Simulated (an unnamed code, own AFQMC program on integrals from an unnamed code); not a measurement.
# The tellurium atom (quintet): quantum Monte Carlo beside coupled cluster, def2-SVP, part 2 of 3

unnamed code, Gaussian basis, and an in-house AFQMC program on its integrals; all values are calculated; def2-SVP, frozen cores. Earlier steps stand in the parts before.

## (15) Phaseless AFQMC, single-determinant trial on ROHF

It reads the integrals that the CCSD(T) run on this determinant wrote.

The run is started by

```
afqmc ham --method phaseless --trial hf --walkers 400 --populations 1 --least-time 40 --time-step 0.005 --steps-per-block 20 --equilibration-blocks 112 --max-blocks 600 --target-error 0.00087 --factor-cut 1e-05 --start spin_pure --seed 7206 --taylor-order 6
```

Standard output:

```text
orbitals 17  electrons 5 1  factors 99 of 146
reference energy -266.64407047 Eh
CCSD correlation -0.07874035 Eh in 8 cycles, weight of the determinant in the CISD state 0.9381
energy of the start -266.644070 Eh
 block  time / (1/Eh)  mean weight  energy / Eh
     1     0.100  1.0001  -266.654076
     2     0.200  1.0001  -266.663259
     3     0.300  1.0002  -266.671403
     4     0.400  0.9997  -266.676929
     5     0.500  1.0005  -266.681600
     6     0.600  1.0006  -266.684621
     7     0.700  1.0008  -266.690036
     8     0.800  1.0001  -266.691061
     9     0.900  1.0006  -266.694085
    10     1.000  1.0004  -266.695137
    13     1.300  1.0001  -266.707712
    25     2.500  1.0001  -266.715910
    37     3.700  1.0001  -266.721788
    49     4.900  0.9996  -266.717344
    61     6.100  1.0000  -266.725981
    73     7.300  0.9996  -266.740580
    85     8.500  0.9999  -266.741698
    97     9.700  0.9996  -266.717954
   109    10.900  0.9995  -266.717022
   121    12.100  1.0000  -266.718922
   133    13.300  0.9994  -266.719101
   145    14.500  0.9999  -266.719646
   157    15.700  1.0002  -266.723116
   169    16.900  0.9998  -266.724450
   181    18.100  1.0000  -266.720508
   193    19.300  1.0005  -266.730253
   205    20.500  0.9997  -266.725335
   217    21.700  1.0001  -266.727939
   229    22.900  0.9997  -266.716538
   241    24.100  1.0001  -266.725020
   253    25.300  1.0000  -266.727421
   265    26.500  0.9998  -266.728880
   277    27.700  0.9999  -266.717676
   289    28.900  1.0001  -266.724441
   301    30.100  1.0005  -266.723043
   313    31.300  0.9996  -266.716912
   325    32.500  1.0000  -266.726095
   337    33.700  1.0005  -266.732183
   349    34.900  0.9996  -266.738915
   361    36.100  0.9997  -266.725915
   373    37.300  0.9999  -266.715111
   385    38.500  0.9997  -266.720194
   397    39.700  1.0003  -266.726671
   409    40.900  1.0000  -266.723189
   421    42.100  1.0001  -266.721893
   433    43.300  1.0000  -266.722025
   445    44.500  1.0001  -266.720719
   457    45.700  1.0005  -266.722158
   469    46.900  1.0001  -266.726246
   481    48.100  0.9999  -266.726445
   493    49.300  1.0001  -266.724117
   505    50.500  0.9997  -266.720840
blocks merged  error / Eh  count
     1  0.000269  400
     2  0.000367  200
     4  0.000492  100
     8  0.000645  50
    16  0.000783  25
    32  0.000954  12
energy -266.723465 +/- 0.000783 Eh
```

Energy -7257.9152 ± 0.0213 eV. Caveats: constraint bias not in the error. The error still grows with block length (0.0176 to 0.0260 eV), so the bar may be too small.

## (16) Free-projection AFQMC, CISD trial on ROHF

It reads the integrals that the CCSD(T) run on this determinant wrote.

The run is started by

```
afqmc ham --method free --trial cisd --walkers 200 --time-step 0.03 --max-blocks 80 --target-error 0.00029 --factor-cut 1e-05 --seed 511 --times 0,0.3,0.6,1.2,1.8,2.4,3.6,4.8,6 --taylor-order 8
```

Standard output:

```text
orbitals 17  electrons 5 1  factors 99 of 146
reference energy -266.64407047 Eh
CCSD correlation -0.07874035 Eh in 8 cycles, weight of the determinant in the CISD state 0.9381
repeat  energy at the last time / Eh  error
    10  -266.724255  0.000080
    20  -266.724339  0.000056
    30  -266.724362  0.000048
time / (1/Eh)  energy / Eh  error  mean overlap
  0.00  -266.722822  0.000020  1.0660
  0.30  -266.723574  0.000032  1.0660
  0.60  -266.723962  0.000037  1.0635
  1.20  -266.724318  0.000039  1.0582
  1.80  -266.724366  0.000045  1.0609
  2.40  -266.724346  0.000059  1.0578
  3.60  -266.724347  0.000046  1.0589
  4.80  -266.724454  0.000066  1.0438
  6.00  -266.724375  0.000048  1.0512
energy -266.724375 +/- 0.000048 Eh
```

Energy -7257.9400 ± 0.0013 eV. Caveats: remainder of the start not in the error.

## (17) Free-projection AFQMC, CISD trial on ROHF (settings varied)

It reads the integrals that the CCSD(T) run on this determinant wrote.

The run is started by

```
afqmc ham --method free --trial cisd --walkers 50 --time-step 0.05 --max-blocks 120 --target-error 0.00058 --factor-cut 0.0001 --seed 8091 --times 0.0,0.4,0.8,1.6,2.4 --taylor-order 8
```

Standard output:

```text
orbitals 17  electrons 5 1  factors 97 of 146
reference energy -266.64407047 Eh
CCSD correlation -0.07874056 Eh in 8 cycles, weight of the determinant in the CISD state 0.9381
repeat  energy at the last time / Eh  error
    10  -266.724551  0.000194
    20  -266.724454  0.000123
    30  -266.724434  0.000087
time / (1/Eh)  energy / Eh  error  mean overlap
  0.00  -266.722795  0.000030  1.0660
  0.40  -266.723583  0.000058  1.0698
  0.80  -266.724034  0.000076  1.0702
  1.60  -266.724197  0.000089  1.0805
  2.40  -266.724421  0.000085  1.0707
energy -266.724421 +/- 0.000085 Eh
```

Energy -7257.9412 ± 0.0023 eV. Caveats: remainder of the start not in the error.

## (18) Free-projection AFQMC, first-order trial on ROHF (settings varied)

It reads the integrals that the CCSD(T) run on this determinant wrote.

The run is started by

```
afqmc ham --method free --trial mp1 --walkers 200 --time-step 0.05 --max-blocks 30 --target-error 0.00058 --factor-cut 1e-05 --seed 7871 --times 0.0,0.2,0.4,0.8,1.2 --taylor-order 8
```

Standard output:

```text
orbitals 17  electrons 5 1  factors 99 of 146
reference energy -266.64407047 Eh
CCSD correlation -0.07874035 Eh in 8 cycles, weight of the determinant in the CISD state 0.9381
repeat  energy at the last time / Eh  error
    10  -266.724688  0.000227
    20  -266.724492  0.000159
    30  -266.724422  0.000150
time / (1/Eh)  energy / Eh  error  mean overlap
  0.00  -266.722829  0.000125  1.0538
  0.20  -266.723370  0.000129  1.0526
  0.40  -266.723713  0.000122  1.0509
  0.80  -266.724059  0.000124  1.0486
  1.20  -266.724422  0.000150  1.0427
energy -266.724422 +/- 0.000150 Eh
```

Energy -7257.9413 ± 0.0041 eV. Caveats: remainder of the start not in the error.

## (19) CCSD(T) on UHF

The input, in.yaml:

```yaml
crystal:
  periodic: [false, false, false]
  atoms:
    - {symbol: Te, position_ang: [0.000000, 0.000000, 0.000000]}
basis:
  gaussian: {orbitals: def2-SVP}
magnetization: {spin_polarized: true, initial_magnetization: 4}
correlation: {method: ccsd_t, electrons: outside_noble_gas, hamiltonian_folder: ham}
```

The run is started by

```
dft run in.yaml --threads 1 --pin off --events-out ev --progress --plain --max-ram 1382MiB
```

Standard output:

```text
Functional definition: HF
  name "HF"
  cite "Fock, Z. Phys. 61, 126 (1930) doi:10.1007/BF01340294"
  parent pbe
  exchange = exact_x
  correlation = 0
144 factors; integrals over basis functions are off by at most 2.4e-4 eV
mean field evaluation 1: about -7255.6067 eV, gradient 3.0e0 eV
mean field evaluation 2: about -7255.6805 eV, gradient 3.0e0 eV
mean field evaluation 4: about -7255.7892 eV, gradient 1.5e-1 eV
mean field evaluation 8: about -7255.7896 eV, gradient 5.0e-7 eV
mean field evaluation 16: about -7253.1327 eV, gradient 3.4e0 eV
mean field evaluation 32: about -7253.3615 eV, gradient 4.6e-4 eV
a density is far from that of the atoms, so the factors are made again for it
146 factors; integrals over basis functions are off by at most 2.4e-4 eV
mean field evaluation 64: about -7255.7899 eV, gradient 1.9e-3 eV
mean field evaluation 96: about -7253.3614 eV, gradient 6.3e-4 eV
mean field evaluation 128: about -7252.3668 eV, gradient 3.6e0 eV
mean field -7255.78991619 eV, -266.6453612689 hartree, gradient 9.1e-6 eV, S^2 6.001291; 1 other end points of the search recorded, 0 dependent functions left out
9 core orbitals not correlated: weight in the atoms' cores, before any rotation towards them, 1.000 or more for the frozen orbitals, at most 0.000 for the correlated occupied ones
reference -7255.78991619 eV, -266.6453612689 hartree; 5, 1 occupied and 12, 16 virtual orbitals, 146 factors
second order -1.76904320 eV of doubles, -0.00000000 eV of singles
cycle   1  -2.07114620 eV  change   -3.0e-1 eV  update   4.0e-2
cycle   2  -2.13503760 eV  change   -6.4e-2 eV  update   9.6e-3
cycle   3  -2.13671688 eV  change   -1.7e-3 eV  update   1.8e-3
cycle   4  -2.13686017 eV  change   -1.4e-4 eV  update   2.6e-4
cycle   5  -2.13672730 eV  change    1.3e-4 eV  update   4.7e-5
cycle   6  -2.13678808 eV  change   -6.1e-5 eV  update   7.1e-6
cycle   7  -2.13676652 eV  change    2.2e-5 eV  update   2.7e-6
cycle   8  -2.13676738 eV  change   -8.6e-7 eV  update   1.2e-7
perturbative correction -0.02985735 eV, -0.0010972372 hartree
Total energy: -7257.95654091 eV, -266.7249832589 hartree
```

Run time: 0.45 s. Hardware: 1 thread of Arm Neoverse V1, shared host.

From the report: ⟨S²⟩ of the determinant 6.001 (pure quintet: 6.00); correlation -2.1666 eV; T1 0.002; largest double amplitude 0.07.

This run also writes the integrals to the folder ham.

## (20) Full CI

The input, in.yaml:

```yaml
hamiltonian:
  integrals:
    folder: ../ham
correlation: {method: fci}
```

Launched as before.

Standard output:

```text
Functional definition: HF
  name "HF"
  cite "Fock, Z. Phys. 61, 126 (1930) doi:10.1007/BF01340294"
  parent pbe
  exchange = exact_x
  correlation = 0
reference -7255.78991619 eV, -266.6453612689 hartree; 5, 1 occupied and 12, 16 virtual orbitals, 146 factors
state -7257.96918936 eV, -266.7254480809 hartree
Total energy: -7257.96918936 eV, -266.7254480809 hartree
```

It took 2.4 s on 1 thread of Arm Neoverse V1, shared host.

From the report: 13,377 determinants.

## (21) CCSDT(Q) on UHF

The input, in.yaml:

```yaml
crystal:
  periodic: [false, false, false]
  atoms:
    - {symbol: Te, position_ang: [0.000000, 0.000000, 0.000000]}
basis:
  gaussian: {orbitals: def2-SVP}
magnetization: {spin_polarized: true, initial_magnetization: 4}
correlation: {method: ccsdt_q, electrons: outside_noble_gas}
```

Same command.

Standard output:

```text
Functional definition: HF
  name "HF"
  cite "Fock, Z. Phys. 61, 126 (1930) doi:10.1007/BF01340294"
  parent pbe
  exchange = exact_x
  correlation = 0
212 factors; integrals over basis functions are off by at most 2.5e-8 eV
mean field evaluation 1: about -7255.5237 eV, gradient 3.0e0 eV
mean field evaluation 2: about -7255.6811 eV, gradient 3.0e0 eV
mean field evaluation 4: about -7255.7896 eV, gradient 1.5e-1 eV
mean field evaluation 8: about -7255.7900 eV, gradient 2.5e-6 eV
mean field evaluation 16: about -7253.1334 eV, gradient 3.5e0 eV
mean field evaluation 32: about -7253.3614 eV, gradient 4.1e-4 eV
a density is far from that of the atoms, so the factors are made again for it
213 factors; integrals over basis functions are off by at most 2.5e-8 eV
mean field evaluation 64: about -7255.7900 eV, gradient 4.9e-6 eV
mean field evaluation 96: about -7253.3614 eV, gradient 4.1e-4 eV
mean field -7255.78995768 eV, -266.6453627936 hartree, gradient 4.9e-6 eV, S^2 6.001291; 1 other end points of the search recorded, 0 dependent functions left out
9 core orbitals not correlated: weight in the atoms' cores, before any rotation towards them, 1.000 or more for the frozen orbitals, at most 0.000 for the correlated occupied ones
reference -7255.78995768 eV, -266.6453627936 hartree; 5, 1 occupied and 12, 16 virtual orbitals, 213 factors
second order -1.76902771 eV of doubles, -0.00000000 eV of singles
cycle   1  -2.07112446 eV  change   -3.0e-1 eV  update   4.3e-2
cycle   2  -2.16613884 eV  change   -9.5e-2 eV  update   1.4e-2
cycle   3  -2.17466722 eV  change   -8.5e-3 eV  update   2.7e-3
cycle   4  -2.17296797 eV  change    1.7e-3 eV  update   5.2e-4
cycle   5  -2.17296669 eV  change    1.3e-6 eV  update   1.0e-4
cycle   6  -2.17305389 eV  change   -8.7e-5 eV  update   1.9e-5
cycle   7  -2.17304737 eV  change    6.5e-6 eV  update   2.0e-6
cycle   8  -2.17304722 eV  change    1.5e-7 eV  update   3.6e-7
perturbative correction -0.00487064 eV, -0.0001789929 hartree
Total energy: -7257.96787555 eV, -266.7253997990 hartree
```

Run time: 1.4 s. Hardware: 1 thread of Arm Neoverse V1, shared host.

From the report: ⟨S²⟩ of the determinant 6.001 (pure quintet: 6.00); correlation -2.1779 eV; T1 0.002; largest double amplitude 0.07.

## (22) CCSDTQ on UHF

in.yaml, as its differences from that of step 21:

```diff
@@ -7,2 +7,2 @@
 magnetization: {spin_polarized: true, initial_magnetization: 4}
-correlation: {method: ccsdt_q, electrons: outside_noble_gas}
+correlation: {method: ccsdtq, electrons: outside_noble_gas}
```

Same command.

Standard output:

```text
Functional definition: HF
  name "HF"
  cite "Fock, Z. Phys. 61, 126 (1930) doi:10.1007/BF01340294"
  parent pbe
  exchange = exact_x
  correlation = 0
212 factors; integrals over basis functions are off by at most 2.5e-8 eV
mean field evaluation 1: about -7255.5237 eV, gradient 3.0e0 eV
mean field evaluation 2: about -7255.6811 eV, gradient 3.0e0 eV
mean field evaluation 4: about -7255.7896 eV, gradient 1.5e-1 eV
mean field evaluation 8: about -7255.7900 eV, gradient 2.5e-6 eV
mean field evaluation 16: about -7253.1334 eV, gradient 3.5e0 eV
mean field evaluation 32: about -7253.3614 eV, gradient 4.1e-4 eV
a density is far from that of the atoms, so the factors are made again for it
213 factors; integrals over basis functions are off by at most 2.5e-8 eV
mean field evaluation 64: about -7255.7900 eV, gradient 4.9e-6 eV
mean field evaluation 96: about -7253.3614 eV, gradient 4.1e-4 eV
mean field -7255.78995768 eV, -266.6453627936 hartree, gradient 4.9e-6 eV, S^2 6.001291; 1 other end points of the search recorded, 0 dependent functions left out
9 core orbitals not correlated: weight in the atoms' cores, before any rotation towards them, 1.000 or more for the frozen orbitals, at most 0.000 for the correlated occupied ones
reference -7255.78995768 eV, -266.6453627936 hartree; 5, 1 occupied and 12, 16 virtual orbitals, 213 factors
second order -1.76902771 eV of doubles, -0.00000000 eV of singles
cycle   1  -2.07112446 eV  change   -3.0e-1 eV  update   4.3e-2
cycle   2  -2.17284717 eV  change   -1.0e-1 eV  update   1.4e-2
cycle   3  -2.18088880 eV  change   -8.0e-3 eV  update   2.6e-3
cycle   4  -2.17891203 eV  change    2.0e-3 eV  update   5.0e-4
cycle   5  -2.17907621 eV  change   -1.6e-4 eV  update   9.4e-5
cycle   6  -2.17915628 eV  change   -8.0e-5 eV  update   2.0e-5
cycle   7  -2.17914978 eV  change    6.5e-6 eV  update   2.2e-6
cycle   8  -2.17914779 eV  change    2.0e-6 eV  update   4.8e-7
cycle   9  -2.17914755 eV  change    2.4e-7 eV  update   6.8e-8
Total energy: -7257.96910523 eV, -266.7254449889 hartree
```

Run time: 6 s. Hardware: 1 thread of Arm Neoverse V1, shared host.

From the report: ⟨S²⟩ of the determinant 6.001 (pure quintet: 6.00); correlation -2.1791 eV; T1 0.002; largest double amplitude 0.07.

## (23) Phaseless AFQMC, CISD trial on UHF

It reads the integrals that the CCSD(T) run on this determinant wrote.

The run is started by

```
afqmc ham --method phaseless --trial cisd --walkers 200 --populations 1 --least-time 40 --time-step 0.005 --steps-per-block 50 --equilibration-blocks 28 --max-blocks 300 --target-error 0.00029 --factor-cut 1e-05 --start spin_pure --seed 5813 --release-times 0.24,0.51,0.99,1.62,2.4 --release-step 0.03 --release-every 4 --taylor-order 6
```

Standard output:

```text
orbitals 17  electrons 5 1  factors 99 of 146
reference energy -266.64536127 Eh
CCSD correlation -0.07852509 Eh in 8 cycles, weight of the determinant in the CISD state 0.9382
energy of the start -266.723886 Eh
 block  time / (1/Eh)  mean weight  energy / Eh
     1     0.250  1.0000  -266.723644
     2     0.500  0.9998  -266.723741
     3     0.750  0.9999  -266.723915
     4     1.000  0.9998  -266.724334
     5     1.250  0.9999  -266.724505
     6     1.500  1.0001  -266.724518
     7     1.750  1.0001  -266.724612
     8     2.000  1.0001  -266.724937
     9     2.250  1.0003  -266.725239
    10     2.500  1.0002  -266.725441
    13     3.250  0.9996  -266.725705
    17     4.250  1.0000  -266.725011
    21     5.250  1.0001  -266.726559
    25     6.250  1.0003  -266.725800
    29     7.250  0.9997  -266.726404
    33     8.250  1.0002  -266.725659
    37     9.250  1.0003  -266.726217
    41    10.250  0.9998  -266.725074
    45    11.250  0.9997  -266.724988
    49    12.250  1.0003  -266.724948
    53    13.250  1.0001  -266.725188
    57    14.250  0.9997  -266.724865
    61    15.250  0.9996  -266.726289
    65    16.250  0.9998  -266.724749
    69    17.250  0.9999  -266.724763
    73    18.250  1.0000  -266.725077
    77    19.250  1.0000  -266.725707
    81    20.250  1.0001  -266.725258
    85    21.250  0.9994  -266.724794
    89    22.250  1.0005  -266.724873
    93    23.250  0.9999  -266.726145
    97    24.250  1.0001  -266.725138
   101    25.250  0.9997  -266.725213
   105    26.250  1.0000  -266.726141
   109    27.250  1.0004  -266.725190
   113    28.250  0.9999  -266.725076
   117    29.250  1.0003  -266.724890
   121    30.250  0.9999  -266.724880
   125    31.250  1.0000  -266.725750
   129    32.250  0.9998  -266.724898
   133    33.250  1.0003  -266.725044
   137    34.250  0.9999  -266.725358
   141    35.250  1.0000  -266.725425
   145    36.250  0.9996  -266.725900
   149    37.250  0.9999  -266.724694
   153    38.250  1.0001  -266.725325
   157    39.250  0.9999  -266.725098
   161    40.250  1.0004  -266.725376
   165    41.250  0.9996  -266.724931
   169    42.250  1.0001  -266.725550
   173    43.250  0.9995  -266.725451
   177    44.250  0.9999  -266.725646
   181    45.250  1.0002  -266.725154
   185    46.250  0.9998  -266.725556
blocks merged  error / Eh  count
     1  0.000033  160
     2  0.000040  80
     4  0.000047  40
     8  0.000045  20
    16  0.000051  10
released: time / (1/Eh)  energy / Eh  error  mean overlap
  0.24  -266.725385  0.000055  1.0027
  0.51  -266.725467  0.000062  1.0009
  0.99  -266.725461  0.000061  0.9980
  1.62  -266.725448  0.000055  0.9990
  2.40  -266.725348  0.000060  1.0077
energy -266.725331 +/- 0.000047 Eh
```

Energy -7257.9660 ± 0.0013 eV. Caveats: constraint bias not in the error.

## (24) Phaseless AFQMC, single-determinant trial on UHF

It reads the integrals that the CCSD(T) run on this determinant wrote.

The run is started by

```
afqmc ham --method phaseless --trial hf --walkers 400 --populations 1 --least-time 40 --time-step 0.005 --steps-per-block 20 --equilibration-blocks 112 --max-blocks 600 --target-error 0.00087 --factor-cut 1e-05 --start spin_pure --seed 7206 --taylor-order 6
```

Standard output:

```text
orbitals 17  electrons 5 1  factors 99 of 146
reference energy -266.64536127 Eh
CCSD correlation -0.07852509 Eh in 8 cycles, weight of the determinant in the CISD state 0.9382
energy of the start -266.645361 Eh
 block  time / (1/Eh)  mean weight  energy / Eh
     1     0.100  0.9999  -266.655527
     2     0.200  1.0003  -266.664956
     3     0.300  1.0002  -266.671806
     4     0.400  0.9998  -266.677622
     5     0.500  1.0005  -266.682404
     6     0.600  1.0004  -266.684665
     7     0.700  1.0005  -266.688499
     8     0.800  1.0004  -266.689499
     9     0.900  1.0007  -266.693312
    10     1.000  1.0007  -266.696231
    15     1.500  1.0004  -266.709930
    29     2.900  0.9999  -266.720504
    43     4.300  1.0002  -266.723203
    57     5.700  1.0001  -266.730251
    71     7.100  0.9997  -266.721121
    85     8.500  1.0001  -266.724797
    99     9.900  0.9997  -266.721346
   113    11.300  1.0000  -266.726013
   127    12.700  0.9997  -266.726978
   141    14.100  1.0000  -266.730642
   155    15.500  0.9998  -266.727196
   169    16.900  0.9997  -266.732402
   183    18.300  1.0003  -266.747039
   197    19.700  0.9996  -266.725820
   211    21.100  0.9995  -266.736103
   225    22.500  0.9999  -266.718849
   239    23.900  1.0003  -266.720758
   253    25.300  0.9994  -266.720643
   267    26.700  0.9997  -266.727442
   281    28.100  0.9999  -266.726028
   295    29.500  0.9995  -266.725715
   309    30.900  1.0003  -266.720844
   323    32.300  0.9997  -266.725117
   337    33.700  1.0005  -266.732834
   351    35.100  1.0003  -266.723998
   365    36.500  1.0003  -266.721782
   379    37.900  1.0001  -266.729063
   393    39.300  1.0004  -266.731347
   407    40.700  1.0004  -266.728750
   421    42.100  1.0001  -266.715727
   435    43.500  1.0005  -266.737863
   449    44.900  0.9998  -266.724481
   463    46.300  0.9999  -266.726568
   477    47.700  1.0001  -266.729918
   491    49.100  1.0003  -266.725654
   505    50.500  1.0000  -266.718516
   519    51.900  1.0004  -266.724769
   533    53.300  1.0006  -266.721122
   547    54.700  0.9997  -266.729844
   561    56.100  1.0004  -266.728540
   575    57.500  0.9994  -266.726436
blocks merged  error / Eh  count
     1  0.000294  470
     2  0.000404  235
     4  0.000551  117
     8  0.000725  58
    16  0.000809  29
    32  0.001024  14
energy -266.726733 +/- 0.000809 Eh
```

Energy -7258.0042 ± 0.0220 eV. Caveats: constraint bias not in the error. The error still grows with block length (0.0197 to 0.0279 eV), so the bar may be too small.

## (25) Free-projection AFQMC, CISD trial on UHF

It reads the integrals that the CCSD(T) run on this determinant wrote.

The run is started by

```
afqmc ham --method free --trial cisd --walkers 200 --time-step 0.03 --max-blocks 80 --target-error 0.00029 --factor-cut 1e-05 --seed 511 --times 0,0.3,0.6,1.2,1.8,2.4,3.6,4.8,6 --taylor-order 8
```

Standard output:

```text
orbitals 17  electrons 5 1  factors 99 of 146
reference energy -266.64536127 Eh
CCSD correlation -0.07852509 Eh in 8 cycles, weight of the determinant in the CISD state 0.9382
repeat  energy at the last time / Eh  error
    10  -266.725311  0.000068
    20  -266.725341  0.000051
    30  -266.725393  0.000044
time / (1/Eh)  energy / Eh  error  mean overlap
  0.00  -266.723898  0.000019  1.0659
  0.30  -266.724639  0.000034  1.0650
  0.60  -266.725003  0.000039  1.0655
  1.20  -266.725352  0.000047  1.0603
  1.80  -266.725385  0.000037  1.0651
  2.40  -266.725465  0.000055  1.0577
  3.60  -266.725410  0.000060  1.0604
  4.80  -266.725464  0.000059  1.0604
  6.00  -266.725385  0.000043  1.0682
energy -266.725385 +/- 0.000043 Eh
```

Energy -7257.9675 ± 0.0012 eV. Caveats: remainder of the start not in the error.

(Part 2 of 3 ends here.)
